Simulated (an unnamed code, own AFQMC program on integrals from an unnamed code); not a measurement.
# GeHO (doublet): AFQMC on the coupled-cluster ladder as a fragment species, def2-TZVP

How near does AFQMC come to the top of the ladder for GeHO (doublet)?

Method: def2-TZVP, frozen cores; program: unnamed code, Gaussian basis, and an in-house AFQMC program on its integrals; all values are calculated.

Plan: PBE (unrestricted); r2SCAN (unrestricted); PBE0 (unrestricted); CCSD(T) on UHF; B3LYP (unrestricted); wB97M-V (unrestricted); CCSDT(Q) on UHF; B2PLYP (unrestricted); CCSD(T) on UHF; CCSD(T) on UHF; Phaseless AFQMC, CISD trial on UHF; Phaseless AFQMC, single-determinant trial on UHF; Free-projection AFQMC, CISD trial on UHF.

**1. What is computed**

The geometry is a PBE0/def2-SVP stationary point (not a proven minimum). No spin-orbit coupling is included. The filled d shell of Ge may be among the frozen orbitals whatever the setting's name suggests; the logs give the count.

3 atoms, charge 0, spin multiplicity 2.

Atoms are counted from 1 here; the program's logs count them from 0.

Bond lengths: O1–Ge2 1.656 Å, Ge2–H3 1.603 Å. Angles: O1–Ge2–H3 111.5°.

**2. PBE (unrestricted)**

Contents of in.yaml:

```yaml
crystal:
  periodic: [false, false, false]
  atoms:
    - {symbol: O, position_ang: [-0.096559, -0.727257, 0.552675]}
    - {symbol: Ge, position_ang: [0.360320, 0.472040, -0.494249]}
    - {symbol: H, position_ang: [-0.837162, 1.502517, -0.763525]}
basis:
  gaussian: {orbitals: def2-TZVP}
magnetization: {spin_polarized: true, initial_magnetization: 1}
hamiltonian: {xc: {name: PBE}}
output: {orbitals: {seedname: orbitals}}
```

Run with:

```console
$ dft run in.yaml --threads 1 --pin off --events-out ev --progress --plain --max-ram 5632MiB --backend cpu
```

Output:

```text
Functional definition: PBE
  name "PBE"
  cite "Perdew, Burke & Ernzerhof, Phys. Rev. Lett. 77, 3865 (1996) doi:10.1103/PhysRevLett.77.3865"
  parent pbe
  parameter kappa = 0.804
  parameter beta = 0.06672455060314922
  exchange = pbe_x(kappa = kappa, mu = beta*pi^2/3)
  correlation = pbe_c(beta = beta)
553 factors; their error is unknown
mean field evaluation 1: about -58557.9996 eV, gradient 5.7e1 eV
mean field evaluation 2: about -58375.8431 eV, gradient 1.5e2 eV
mean field evaluation 4: about -58562.0075 eV, gradient 4.2e1 eV
mean field evaluation 8: about -58570.1908 eV, gradient 8.6e-1 eV
mean field evaluation 16: about -58570.1817 eV, gradient 9.8e-5 eV
mean field -58570.18168110 eV, -2152.4144764855 hartree, gradient 2.5e-5 eV, S^2 0.754288; 0 other end points of the search recorded, 0 dependent functions left out
reference -58570.18170684 eV, -2152.4144774314 hartree; 21, 20 occupied and 64, 65 virtual orbitals, 553 factors
Total energy: -58570.18170684 eV, -2152.4144774314 hartree
```

It took 1.1 s on 1 thread of AMD EPYC 7R13 (Zen 3), shared host; peak memory 1.6 GiB.

From the report: ⟨S²⟩ of the determinant 0.754 (pure doublet: 0.75).

**3. r2SCAN (unrestricted)**

in.yaml, as its differences from that of step 2:

```diff
@@ -9,3 +9,2 @@
 magnetization: {spin_polarized: true, initial_magnetization: 1}
-hamiltonian: {xc: {name: PBE}}
-output: {orbitals: {seedname: orbitals}}
+hamiltonian: {xc: {name: r2SCAN}}
```

Launched as before.

Output:

```text
Functional definition: r2SCAN
  name "r2SCAN"
  cite "Furness, Kaplan, Ning, Perdew & Sun, J. Phys. Chem. Lett. 11, 8208 (2020) doi:10.1021/acs.jpclett.0c02405"
  cite "Furness, Kaplan, Ning, Perdew & Sun, J. Phys. Chem. Lett. 11, 9248 (2020) doi:10.1021/acs.jpclett.0c03077"
  parent r2scan
  parameter k0 = 0.174
  parameter k1 = 0.065
  parameter a1 = 4.9479
  exchange = r2scan_x(k0 = k0, k1 = k1, a1 = a1)
  correlation = r2scan_c
553 factors; their error is unknown
mean field evaluation 1: about -58568.7368 eV, gradient 5.3e1 eV
mean field evaluation 2: about -58406.8801 eV, gradient 1.4e2 eV
mean field evaluation 4: about -58576.8695 eV, gradient 2.3e1 eV
mean field evaluation 8: about -58579.4398 eV, gradient 2.7e-1 eV
mean field evaluation 16: about -58579.4318 eV, gradient 1.7e-4 eV
mean field -58579.43183389 eV, -2152.7544133306 hartree, gradient 6.2e-5 eV, S^2 0.762137; 0 other end points of the search recorded, 0 dependent functions left out
reference -58579.43184225 eV, -2152.7544136376 hartree; 21, 20 occupied and 64, 65 virtual orbitals, 553 factors
Total energy: -58579.43184225 eV, -2152.7544136376 hartree
```

Run time: 2.7 s. Hardware: 1 thread of AMD EPYC 7R13 (Zen 3), shared host; peak memory 1.6 GiB.

From the report: ⟨S²⟩ of the determinant 0.762 (pure doublet: 0.75).

**4. PBE0 (unrestricted)**

in.yaml, as its differences from that of step 3:

```diff
@@ -9,2 +9,3 @@
 magnetization: {spin_polarized: true, initial_magnetization: 1}
-hamiltonian: {xc: {name: r2SCAN}}
+hamiltonian: {xc: {name: PBE0}}
+output: {orbitals: {seedname: orbitals}}
```

Same command.

Output:

```text
Functional definition: PBE0
  name "PBE0"
  cite "Adamo & Barone, J. Chem. Phys. 110, 6158 (1999) doi:10.1063/1.478522"
  cite "Perdew, Burke & Ernzerhof, Phys. Rev. Lett. 77, 3865 (1996) doi:10.1103/PhysRevLett.77.3865"
  parent pbe
  parameter a = 0.25
  parameter kappa = 0.804
  parameter beta = 0.06672455060314922
  exchange = (1 - a)*pbe_x(kappa = kappa, mu = beta*pi^2/3) + a*exact_x
  correlation = pbe_c(beta = beta)
596 factors; their error is unknown
mean field evaluation 1: about -58561.4536 eV, gradient 4.9e1 eV
mean field evaluation 2: about -58433.8044 eV, gradient 1.4e2 eV
mean field evaluation 4: about -58570.5780 eV, gradient 8.9e0 eV
mean field evaluation 8: about -58570.9206 eV, gradient 1.4e-1 eV
mean field evaluation 16: about -58571.1987 eV, gradient 2.2e-3 eV
mean field -58571.19868054 eV, -2152.4518505255 hartree, gradient 6.0e-5 eV, S^2 0.762003; 0 other end points of the search recorded, 0 dependent functions left out
reference -58571.19870015 eV, -2152.4518512460 hartree; 21, 20 occupied and 64, 65 virtual orbitals, 596 factors
Total energy: -58571.19870015 eV, -2152.4518512460 hartree
```

Wall time 1.8 s (1 thread of AMD EPYC 7R13 (Zen 3), shared host); peak memory 1.6 GiB.

From the report: ⟨S²⟩ of the determinant 0.762 (pure doublet: 0.75).

**5. CCSD(T) on UHF**

in.yaml, as its differences from that of step 4:

```diff
@@ -9,3 +9,2 @@
 magnetization: {spin_polarized: true, initial_magnetization: 1}
-hamiltonian: {xc: {name: PBE0}}
-output: {orbitals: {seedname: orbitals}}
+correlation: {method: ccsd_t, electrons: outside_noble_gas, hamiltonian_folder: ham}
```

Run with:

```console
$ dft run in.yaml --threads 1 --pin off --events-out ev --progress --plain --max-ram 16896MiB --backend cuda --devices 0, --max-vram 18GiB
```

Output (excerpt; [...] marks lines left out):

```text
Functional definition: HF
  name "HF"
  cite "Fock, Z. Phys. 61, 126 (1930) doi:10.1007/BF01340294"
  parent pbe
[...]
577 factors; integrals over basis functions are off by at most 1.0e-3 eV
[...]
mean field -58525.75802129 eV, -2150.7819370987 hartree, gradient 1.0e-6 eV, S^2 0.804202; 17 other end points of the search recorded, 0 dependent functions left out
determinant -58525.75802129 eV, -2150.7819370987 hartree, with singles and doubles -58534.84609543 eV, -2151.1159176633 hartree
determinant -58525.33118731 eV, -2150.7662512395 hartree, with singles and doubles -58534.72108955 eV, -2151.1113237821 hartree
determinant -58524.60899596 eV, -2150.7397111966 hartree, with singles and doubles -58532.84281097 eV, -2151.0422983173 hartree
determinant -58524.24055697 eV, -2150.7261713138 hartree, with singles and doubles -58532.21580321 eV, -2151.0192562070 hartree
[...]
determinant -58523.16643346 eV, -2150.6866980027 hartree, with singles and doubles -58531.12871838 eV, -2150.9793065767 hartree
determinant -58522.44745228 eV, -2150.6602759318 hartree, with singles and doubles -58532.21142486 eV, -2151.0190953057 hartree
determinant -58525.75802129 eV, -2150.7819370987 hartree, with singles and doubles -58534.88272775 eV, -2151.1172638762 hartree
determinant -58525.33118731 eV, -2150.7662512395 hartree, with singles and doubles -58534.80711795 eV, -2151.1144852674 hartree
15 core orbitals not correlated: weight in the atoms' cores, before any rotation towards them, 0.977 or more for the frozen orbitals, at most 0.026 for the correlated occupied ones
reference -58525.75802129 eV, -2150.7819370987 hartree; 6, 5 occupied and 64, 65 virtual orbitals, 577 factors
second order -8.01461559 eV of doubles, -0.00000000 eV of singles
cycle   1  -9.12470768 eV  change   -1.2e-6 eV  update   2.4e-6
perturbative correction -0.42612281 eV, -0.0156597243 hartree
Total energy: -58535.30885177 eV, -2151.1329236452 hartree
```

Run time: 6.5 s. Hardware: 1 × NVIDIA H100 80GB HBM3 with 1 thread of AMD EPYC 7R13 (Zen 3), shared host; peak host memory 1.6 GiB.

From the report: ⟨S²⟩ of the determinant 0.804 (pure doublet: 0.75); correlation -9.5508 eV; T1 0.100; largest double amplitude 0.09.

This run also writes the integrals to the folder ham.

**6. B3LYP (unrestricted)**

in.yaml, as its differences from that of step 5:

```diff
@@ -9,2 +9,2 @@
 magnetization: {spin_polarized: true, initial_magnetization: 1}
-correlation: {method: ccsd_t, electrons: outside_noble_gas, hamiltonian_folder: ham}
+hamiltonian: {xc: {name: B3LYP}}
```

Run with:

```console
$ dft run in.yaml --threads 1 --pin off --events-out ev --progress --plain --max-ram 5632MiB --backend cpu
```

Output (excerpt; [...] marks lines left out):

```text
Functional definition: B3LYP
  name "B3LYP"
  cite "Stephens, Devlin, Chabalowski & Frisch, J. Phys. Chem. 98, 11623 (1994) doi:10.1021/j100096a001"
  cite "Becke, Phys. Rev. A 38, 3098 (1988) doi:10.1103/PhysRevA.38.3098"
  cite "Lee, Yang & Parr, Phys. Rev. B 37, 785 (1988) doi:10.1103/PhysRevB.37.785"
  cite "Vosko, Wilk & Nusair, Can. J. Phys. 58, 1200 (1980) doi:10.1139/p80-159"
[...]
584 factors; their error is unknown
[...]
mean field -58581.97516127 eV, -2152.8478788878 hartree, gradient 3.1e-5 eV, S^2 0.759996; 0 other end points of the search recorded, 0 dependent functions left out
reference -58581.97533851 eV, -2152.8478854012 hartree; 21, 20 occupied and 64, 65 virtual orbitals, 584 factors
Total energy: -58581.97533851 eV, -2152.8478854012 hartree
```

Wall time 1.6 s (1 thread of AMD EPYC 7R13 (Zen 3), shared host); peak memory 1.6 GiB.

From the report: ⟨S²⟩ of the determinant 0.760 (pure doublet: 0.75).

**7. wB97M-V (unrestricted)**

in.yaml, as its differences from that of step 6:

```diff
@@ -9,2 +9,3 @@
 magnetization: {spin_polarized: true, initial_magnetization: 1}
-hamiltonian: {xc: {name: B3LYP}}
+hamiltonian: {xc: {name: wB97M-V}}
+output: {orbitals: {seedname: orbitals}}
```

Launched as before.

Output (excerpt; [...] marks lines left out):

```text
Functional definition: wB97M-V
  name "wB97M-V"
  cite "Mardirossian & Head-Gordon, J. Chem. Phys. 144, 214110 (2016) doi:10.1063/1.4952647"
  cite "Becke, J. Chem. Phys. 107, 8554 (1997) doi:10.1063/1.475007"
  cite "Vydrov & Van Voorhis, J. Chem. Phys. 133, 244103 (2010) doi:10.1063/1.3521275"
  # Of w^i u^j: cxij and so on, Table III.
[...]
  gx(w, u) = 1 - cx + cx01*u + cx10*w
  gss(w, u) = css00 + css04*u^4 + css10*w + css20*w^2 + css43*w^4*u^3
  gos(w, u) = cos00 + cos10*w + (cos20 + cos21*u)*w^2 + (cos60 + cos61*u)*w^6
[...]
      + integral(e_c_pw_mod_opposite_spin*gos(b97_w_opposite, b97_u_opposite)) + vv10(b, c)
581 factors; their error is unknown
110 factors; integrals over basis functions are off by at most 6.4e-5 eV
[...]
mean field -58576.77938370 eV, -2152.6569375840 hartree, gradient 6.4e-5 eV, S^2 0.761837; 0 other end points of the search recorded, 0 dependent functions left out
reference -58576.77941322 eV, -2152.6569386685 hartree; 21, 20 occupied and 64, 65 virtual orbitals, 581 factors
Total energy: -58576.77941322 eV, -2152.6569386685 hartree
```

Run time: 6 s. Hardware: 1 thread of AMD EPYC 7R13 (Zen 3), shared host; peak memory 1.6 GiB.

From the report: ⟨S²⟩ of the determinant 0.762 (pure doublet: 0.75).

**8. CCSDT(Q) on UHF**

in.yaml, as its differences from that of step 7:

```diff
@@ -9,3 +9,2 @@
 magnetization: {spin_polarized: true, initial_magnetization: 1}
-hamiltonian: {xc: {name: wB97M-V}}
-output: {orbitals: {seedname: orbitals}}
+correlation: {method: ccsdt_q, electrons: outside_noble_gas}
```

Run with:

```console
$ dft run in.yaml --threads 1 --pin off --events-out ev --progress --plain --max-ram 16896MiB --backend cuda --devices 0, --max-vram 18GiB
```

Output (excerpt; [...] marks lines left out):

```text
Functional definition: HF
  name "HF"
  cite "Fock, Z. Phys. 61, 126 (1930) doi:10.1007/BF01340294"
  parent pbe
[...]
1044 factors; integrals over basis functions are off by at most 2.4e-7 eV
[...]
mean field -58525.75813147 eV, -2150.7819411477 hartree, gradient 1.1e-6 eV, S^2 0.804202; 17 other end points of the search recorded, 0 dependent functions left out
determinant -58525.75813147 eV, -2150.7819411477 hartree, with singles and doubles -58534.84622063 eV, -2151.1159222643 hartree
determinant -58525.33129533 eV, -2150.7662552089 hartree, with singles and doubles -58534.72121048 eV, -2151.1113282262 hartree
determinant -58524.60910756 eV, -2150.7397152979 hartree, with singles and doubles -58532.84294522 eV, -2151.0423032510 hartree
determinant -58524.24066857 eV, -2150.7261754147 hartree, with singles and doubles -58532.21592702 eV, -2151.0192607570 hartree
[...]
determinant -58522.44755896 eV, -2150.6602798521 hartree, with singles and doubles -58532.21154359 eV, -2151.0190996690 hartree
determinant -58525.75813147 eV, -2150.7819411477 hartree, with singles and doubles -58534.88283220 eV, -2151.1172677149 hartree
determinant -58525.33129533 eV, -2150.7662552089 hartree, with singles and doubles -58534.80722208 eV, -2151.1144890940 hartree
15 core orbitals not correlated: weight in the atoms' cores, before any rotation towards them, 0.977 or more for the frozen orbitals, at most 0.026 for the correlated occupied ones
reference -58525.75813147 eV, -2150.7819411477 hartree; 6, 5 occupied and 64, 65 virtual orbitals, 1044 factors
second order -8.01463635 eV of doubles, -0.00000000 eV of singles
cycle   1  -8.27718229 eV  change   -2.6e-1 eV  update   1.3e-1
[...]
cycle  25  -9.63266637 eV  change   -1.2e-7 eV  update   1.1e-6
perturbative correction -0.07375622 eV, -0.0027104911 hartree
Total energy: -58535.46455405 eV, -2151.1386455985 hartree
```

Wall time 11 s (1 × NVIDIA H100 80GB HBM3 with 1 thread of AMD EPYC 7R13 (Zen 3), shared host); peak host memory 1.6 GiB.

From the report: ⟨S²⟩ of the determinant 0.804 (pure doublet: 0.75); correlation -9.7064 eV; T1 0.112; largest double amplitude 0.13.

**9. B2PLYP (unrestricted)**

in.yaml, as its differences from that of step 8:

```diff
@@ -9,2 +9,3 @@
 magnetization: {spin_polarized: true, initial_magnetization: 1}
-correlation: {method: ccsdt_q, electrons: outside_noble_gas}
+hamiltonian: {xc: {name: B2PLYP}}
+correlation: {electrons: outside_noble_gas}
```

Run with:

```console
$ dft run in.yaml --threads 1 --pin off --events-out ev --progress --plain --max-ram 5632MiB --backend cpu
```

Output (excerpt; [...] marks lines left out):

```text
Functional definition: B2PLYP
  name "B2PLYP"
  cite "Grimme, J. Chem. Phys. 124, 034108 (2006) doi:10.1063/1.2148954"
  cite "Becke, Phys. Rev. A 38, 3098 (1988) doi:10.1103/PhysRevA.38.3098"
  cite "Lee, Yang & Parr, Phys. Rev. B 37, 785 (1988) doi:10.1103/PhysRevB.37.785"
[...]
577 factors; integrals over basis functions are off by at most 1.0e-3 eV
[...]
mean field -58565.04547592 eV, -2152.2257244264 hartree, gradient 4.7e-6 eV, S^2 0.780100; 6 other end points of the search recorded, 0 dependent functions left out
15 core orbitals not correlated: weight in the atoms' cores, before any rotation towards them, 0.984 or more for the frozen orbitals, at most 0.019 for the correlated occupied ones
reference -58565.04558919 eV, -2152.2257285891 hartree; 6, 5 occupied and 64, 65 virtual orbitals, 577 factors
second order -11.47679081 eV of doubles, -0.00000000 eV of singles
Total energy: -58568.14432271 eV, -2152.3396049455 hartree
```

Wall time 6 s (1 thread of AMD EPYC 7R13 (Zen 3), shared host); peak memory 1.6 GiB.

From the report: ⟨S²⟩ of the determinant 0.780 (pure doublet: 0.75).

**10. CCSD(T) on UHF**

in.yaml, as its differences from that of step 9:

```diff
@@ -7,5 +7,4 @@
 basis:
-  gaussian: {orbitals: def2-TZVP}
+  gaussian: {orbitals: def2-TZVPP}
 magnetization: {spin_polarized: true, initial_magnetization: 1}
-hamiltonian: {xc: {name: B2PLYP}}
-correlation: {electrons: outside_noble_gas}
+correlation: {method: ccsd_t, electrons: outside_noble_gas}
```

Run with:

```console
$ dft run in.yaml --threads 1 --pin off --events-out ev --progress --plain --max-ram 16896MiB --backend cuda --devices 0, --max-vram 18GiB
```

Output (excerpt; [...] marks lines left out):

```text
Functional definition: HF
  name "HF"
  cite "Fock, Z. Phys. 61, 126 (1930) doi:10.1007/BF01340294"
  parent pbe
[...]
600 factors; integrals over basis functions are off by at most 1.2e-3 eV
[...]
mean field -58525.76289238 eV, -2150.7821161080 hartree, gradient 1.1e-6 eV, S^2 0.804231; 17 other end points of the search recorded, 0 dependent functions left out
determinant -58525.76289238 eV, -2150.7821161080 hartree, with singles and doubles -58534.93118506 eV, -2151.1190446495 hartree
determinant -58525.33772712 eV, -2150.7664915731 hartree, with singles and doubles -58534.79833155 eV, -2151.1141623730 hartree
determinant -58524.61422397 eV, -2150.7399033226 hartree, with singles and doubles -58532.94451544 eV, -2151.0460358878 hartree
determinant -58524.24804550 eV, -2150.7264465119 hartree, with singles and doubles -58532.29230160 eV, -2151.0220674712 hartree
[...]
determinant -58523.17351963 eV, -2150.6869584146 hartree, with singles and doubles -58531.20387927 eV, -2150.9820686881 hartree
determinant -58522.45368408 eV, -2150.6605049462 hartree, with singles and doubles -58532.27567101 eV, -2151.0214563081 hartree
determinant -58525.76289238 eV, -2150.7821161080 hartree, with singles and doubles -58534.94768232 eV, -2151.1196509128 hartree
determinant -58525.33772712 eV, -2150.7664915731 hartree, with singles and doubles -58534.87015839 eV, -2151.1168019607 hartree
15 core orbitals not correlated: weight in the atoms' cores, before any rotation towards them, 0.977 or more for the frozen orbitals, at most 0.026 for the correlated occupied ones
reference -58525.76289238 eV, -2150.7821161080 hartree; 6, 5 occupied and 72, 73 virtual orbitals, 600 factors
second order -8.08871129 eV of doubles, -0.00000000 eV of singles
cycle   1  -9.18479122 eV  change   -1.3e-6 eV  update   2.5e-6
perturbative correction -0.42826853 eV, -0.0157385780 hartree
Total energy: -58535.37595212 eV, -2151.1353895377 hartree
```

Run time: 8.5 s. Hardware: 1 × NVIDIA H100 80GB HBM3 with 1 thread of AMD EPYC 7R13 (Zen 3), shared host; peak host memory 1.6 GiB.

From the report: ⟨S²⟩ of the determinant 0.804 (pure doublet: 0.75); correlation -9.6131 eV; T1 0.099; largest double amplitude 0.09.

**11. CCSD(T) on UHF**

in.yaml, as its differences from that of step 10:

```diff
@@ -7,3 +7,3 @@
 basis:
-  gaussian: {orbitals: def2-TZVPP}
+  gaussian: {orbitals: "def2-QZVPP.json"}
 magnetization: {spin_polarized: true, initial_magnetization: 1}
```

The command is unchanged.

Output (excerpt; [...] marks lines left out):

```text
Functional definition: HF
  name "HF"
  cite "Fock, Z. Phys. 61, 126 (1930) doi:10.1007/BF01340294"
  parent pbe
[...]
1153 factors; integrals over basis functions are off by at most 9.1e-4 eV
[...]
mean field -58527.02656125 eV, -2150.8285550826 hartree, gradient 2.9e-6 eV, S^2 0.803755; 19 other end points of the search recorded, 0 dependent functions left out
determinant -58527.02656125 eV, -2150.8285550826 hartree, with singles and doubles -58536.83439054 eV, -2151.1889861609 hartree
determinant -58526.60318797 eV, -2150.8129964014 hartree, with singles and doubles -58536.73362010 eV, -2151.1852829156 hartree
determinant -58525.90165975 eV, -2150.7872157149 hartree, with singles and doubles -58534.88783849 eV, -2151.1174516925 hartree
determinant -58525.52400529 eV, -2150.7733371695 hartree, with singles and doubles -58534.20632301 eV, -2151.0924064606 hartree
[...]
determinant -58524.45849954 eV, -2150.7341805554 hartree, with singles and doubles -58533.12701428 eV, -2151.0527425961 hartree
determinant -58523.73071936 eV, -2150.7074351272 hartree, with singles and doubles -58534.21833078 eV, -2151.0928477378 hartree
determinant -58527.02656125 eV, -2150.8285550826 hartree, with singles and doubles -58536.77848681 eV, -2151.1869317367 hartree
determinant -58526.60318797 eV, -2150.8129964014 hartree, with singles and doubles -58536.70831575 eV, -2151.1843529980 hartree
15 core orbitals not correlated: weight in the atoms' cores, before any rotation towards them, 0.976 or more for the frozen orbitals, at most 0.026 for the correlated occupied ones
reference -58527.02656125 eV, -2150.8285550826 hartree; 6, 5 occupied and 155, 156 virtual orbitals, 1153 factors
second order -8.73544603 eV of doubles, -0.00000000 eV of singles
cycle   1  -9.75192745 eV  change   -1.9e-6 eV  update   3.4e-6
perturbative correction -0.48221744 eV, -0.0177211641 hartree
Total energy: -58537.26070614 eV, -2151.2046529703 hartree
```

It took 17 s on 1 × NVIDIA H100 80GB HBM3 with 1 thread of AMD EPYC 7R13 (Zen 3), shared host; peak host memory 1.6 GiB.

From the report: ⟨S²⟩ of the determinant 0.804 (pure doublet: 0.75); correlation -10.2341 eV; T1 0.102; largest double amplitude 0.09.

[end of part 1 of 2]
